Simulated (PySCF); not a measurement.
# TPSSh/STO-3G run of CH3FO2Si (SMILES O=C(O)[SiH2]F)

What is the vertical ionisation energy of CH3FO2Si at TPSSh/STO-3G? Input form: a Python script.

Program for the calculation: PySCF 2.14.0.

## Step 1: Starting point

The species is CH3FO2Si (8 atoms), meant as a singlet with charge 0. SMILES: `O=C(O)[SiH2]F`. The coordinates come from a GFN2-xTB relaxation. This is one conformer, not always the lowest.

Bond lengths: O1–C2 1.204 Å, C2–O3 1.336 Å, C2–Si4 1.921 Å, Si4–F5 1.608 Å, O3–H6 0.974 Å, Si4–H7 1.450 Å, Si4–H8 1.452 Å. Angles: O1–C2–O3 122.2°, O1–C2–Si4 127.1°, O3–C2–Si4 110.7°, C2–Si4–F5 105.3°, C2–O3–H6 111.6°, C2–Si4–H7 110.8°, C2–Si4–H8 109.6°, F5–Si4–H7 106.1°, F5–Si4–H8 105.5°, H7–Si4–H8 118.5°.

## Step 2: A single-point energy at TPSSh/STO-3G

Input file input.py:

```python
from pyscf import gto, dft

mol = gto.Mole()
mol.atom = '''
O       -1.497250       0.128150       1.221910
C       -0.423090       0.231260       0.687420
O        0.617480       0.817270       1.286840
Si       0.062020      -0.384820      -1.066720
F        1.135060      -1.557250      -0.823650
H        0.393350       1.110690       2.187680
H       -1.070190      -1.007260      -1.724490
H        0.782620       0.661960      -1.768980
'''
mol.charge = 0
mol.max_memory = 1860
mol.spin = 0
mol.verbose = 4
mol.basis = 'sto-3g'
mol.build()

mf = dft.RKS(mol, xc='tpssh')
mf.grids.level = 4
mf.conv_tol = 1e-10
mf.kernel()
if not mf.converged:
    mf = mf.newton().run(mf.mo_coeff, mf.mo_occ)

energy = mf.e_tot
print('Final energy', energy)
```

Run with:

```bash
$ OMP_NUM_THREADS=1 python input.py
```

The program printed:

```text
PySCF version 2.14.0

[INPUT] num. atoms = 8
[INPUT] num. electrons = 48
[INPUT] charge = 0
[INPUT] spin (= nelec alpha-beta = 2S) = 0
[INPUT] symmetry False subgroup None
[INPUT] Mole.unit = angstrom
[INPUT] Symbol           X                Y                Z      unit          X                Y                Z       unit  Magmom
[INPUT]  1 O     -1.497250000000   0.128150000000   1.221910000000 AA   -2.829392440005   0.242168402863   2.309075248867 Bohr   0.0
[INPUT]  2 C     -0.423090000000   0.231260000000   0.687420000000 AA   -0.799524226042   0.437018063567   1.299035532549 Bohr   0.0
[INPUT]  3 O      0.617480000000   0.817270000000   1.286840000000 AA    1.166868087396   1.544416469823   2.431775166135 Bohr   0.0
[INPUT]  4 Si     0.062020000000  -0.384820000000  -1.066720000000 AA    0.117200814246  -0.727204407255  -2.015808651596 Bohr   0.0
[INPUT]  5 F      1.135060000000  -1.557250000000  -0.823650000000 AA    2.144952534949  -2.942776007479  -1.556472922498 Bohr   0.0
[INPUT]  6 H      0.393350000000   1.110690000000   2.187680000000 AA    0.743323771098   2.098899909293   4.134116048188 Bohr   0.0
[INPUT]  7 H     -1.070190000000  -1.007260000000  -1.724490000000 AA   -2.022366001248  -1.903445536229  -3.258813804551 Bohr   0.0
[INPUT]  8 H      0.782620000000   0.661960000000  -1.768980000000 AA    1.478937459607   1.250923105417  -3.342887719833 Bohr   0.0

nuclear repulsion = 227.914576675589
number of shells = 20
number of NR pGTOs = 96
number of NR cGTOs = 32
basis = sto-3g
ecp = {}

******** <class 'pyscf.dft.rks.RKS'> ********
method = RKS
initial guess = minao
damping factor = 0
level_shift factor = 0
DIIS = <class 'pyscf.scf.diis.CDIIS'>
diis_start_cycle = 1
diis_space = 8
diis_damp = 0
SCF conv_tol = 1e-10
SCF conv_tol_grad = None
SCF max_cycles = 50
direct_scf = True
direct_scf_tol = 1e-13
XC library pyscf.dft.libxc version 7.0.0
    S. Lehtola, C. Steigemann, M. J.T. Oliveira, and M. A.L. Marques.,  SoftwareX 7, 1–5 (2018)
XC functionals = tpssh
radial grids:
    Treutler-Ahlrichs [JCP 102, 346 (1995); DOI:10.1063/1.469408] (M4) radial grids

becke partition: Becke, JCP 88, 2547 (1988); DOI:10.1063/1.454033
pruning grids: <function nwchem_prune>
grids dens level: 4
symmetrized grids: False
atomic radii adjust function: <function treutler_atomic_radii_adjust>
small_rho_cutoff = 0
Set gradient conv threshold to 1e-05
Initial guess from minao.
tot grids = 190008
init E= -572.914961195389
  HOMO = -0.315160697826349  LUMO = -0.0686791875644244  gap/eV = 6.70710
cycle= 1 E= -572.133636747847  delta_E= 0.781  |g|= 0.81  |ddm|= 3.65
  HOMO = 0.0272154280020207  LUMO = 0.148185940440084  gap/eV = 3.29178
cycle= 2 E= -571.463938464984  delta_E= 0.67  |g|= 1.83  |ddm|= 3.23
  HOMO = -0.100827392292061  LUMO = 0.114626962856037  gap/eV = 5.86281
cycle= 3 E= -572.31406127598  delta_E= -0.85  |g|= 0.433  |ddm|= 2.34
  HOMO = -0.08739776085663  LUMO = 0.120348530996671  gap/eV = 5.65306
cycle= 4 E= -572.362930200144  delta_E= -0.0489  |g|= 0.14  |ddm|= 0.684
  HOMO = -0.105673756289586  LUMO = 0.105937559060924  gap/eV = 5.75824
cycle= 5 E= -572.368876048165  delta_E= -0.00595  |g|= 0.0216  |ddm|= 0.194
  HOMO = -0.105120691075452  LUMO = 0.107740431496558  gap/eV = 5.79225
cycle= 6 E= -572.369060279663  delta_E= -0.000184  |g|= 0.00561  |ddm|= 0.0421
  HOMO = -0.104826510450219  LUMO = 0.10845529911077  gap/eV = 5.80369
cycle= 7 E= -572.369068978205  delta_E= -8.7e-06  |g|= 0.000935  |ddm|= 0.00719
  HOMO = -0.105083932015224  LUMO = 0.10818155499675  gap/eV = 5.80325
cycle= 8 E= -572.369069363147  delta_E= -3.85e-07  |g|= 0.0001  |ddm|= 0.00213
  HOMO = -0.105091148921312  LUMO = 0.108181614193788  gap/eV = 5.80345
cycle= 9 E= -572.369069367327  delta_E= -4.18e-09  |g|= 1.28e-05  |ddm|= 0.000226
  HOMO = -0.105087653926436  LUMO = 0.108185411498508  gap/eV = 5.80346
cycle= 10 E= -572.369069367395  delta_E= -6.84e-11  |g|= 2.15e-06  |ddm|= 2.83e-05
  HOMO = -0.105087823529395  LUMO = 0.108184766745912  gap/eV = 5.80344
Extra cycle  E= -572.369069367394  delta_E= 1.36e-12  |g|= 3.62e-06  |ddm|= 7.65e-06
converged SCF energy = -572.369069367394
Final energy -572.3690693673938
```

Run time: 8.4 s. Hardware: 1 thread of Arm Neoverse V1, shared host; peak memory 0.25 GiB.

## Step 3: The doublet cation

Input file input.xyz:

```xyz
8
CH3FO2Si
O     -1.497250     0.128150     1.221910
C     -0.423090     0.231260     0.687420
O      0.617480     0.817270     1.286840
Si     0.062020    -0.384820    -1.066720
F      1.135060    -1.557250    -0.823650
H      0.393350     1.110690     2.187680
H     -1.070190    -1.007260    -1.724490
H      0.782620     0.661960    -1.768980
```

Input file job.py:

```python
from pyscf import gto, dft

mol = gto.M(
    atom='input.xyz',
    max_memory=1860,
    charge=1,
    verbose=3,
    basis='sto-3g',
    spin=1,
)

mf = dft.UKS(mol)
mf.xc = 'tpssh'
mf.conv_tol = 1e-10
mf.grids.level = 4
mf.kernel()
if not mf.converged:
    mf = mf.newton().run(mf.mo_coeff, mf.mo_occ)

etot = mf.e_tot
print('Final energy', etot)
```

Run with:

```bash
$ OMP_NUM_THREADS=1 python job.py
```

The program printed:

```text
WARN: HOMO -0.315160697826348 >= LUMO -0.31516069782635

converged SCF energy = -572.126664885116  <S^2> = 0.75520901  2S+1 = 2.0052022
Final energy -572.1266648851157
```

Run time: 20 s. Hardware: 1 thread of Arm Neoverse V1, shared host; peak memory 0.28 GiB.

## Step 4: What came out

At TPSSh/STO-3G:

| quantity | value |
| --- | --- |
| singlet CH3FO2Si: total energy | -572.36907 Eh |
| singlet CH3FO2Si: dipole moment | 0.94 D |
| singlet CH3FO2Si: HOMO energy | -2.86 eV |
| singlet CH3FO2Si: LUMO energy | 2.94 eV |
| singlet CH3FO2Si: HOMO–LUMO gap | 5.80 eV |
| doublet cation: total energy | -572.12666 Eh |
| doublet cation: HOMO energy (highest over α and β) | -11.92 eV |
| doublet cation: LUMO energy (lowest over α and β) | -10.25 eV |
| doublet cation: ⟨S²⟩ | 0.755 |
| vertical ionisation energy (to the doublet cation) | 6.596 eV |

The vertical ionisation energy comes to 6.60 eV (152 kcal/mol). −ε(HOMO) before ionisation, 2.86 eV, is 3.74 eV below this ionisation energy. In a minimal basis such a difference can be off by several eV, whatever the method. Mulliken charges (singlet CH3FO2Si) run from -0.25 on O3 to +0.72 on Si4.
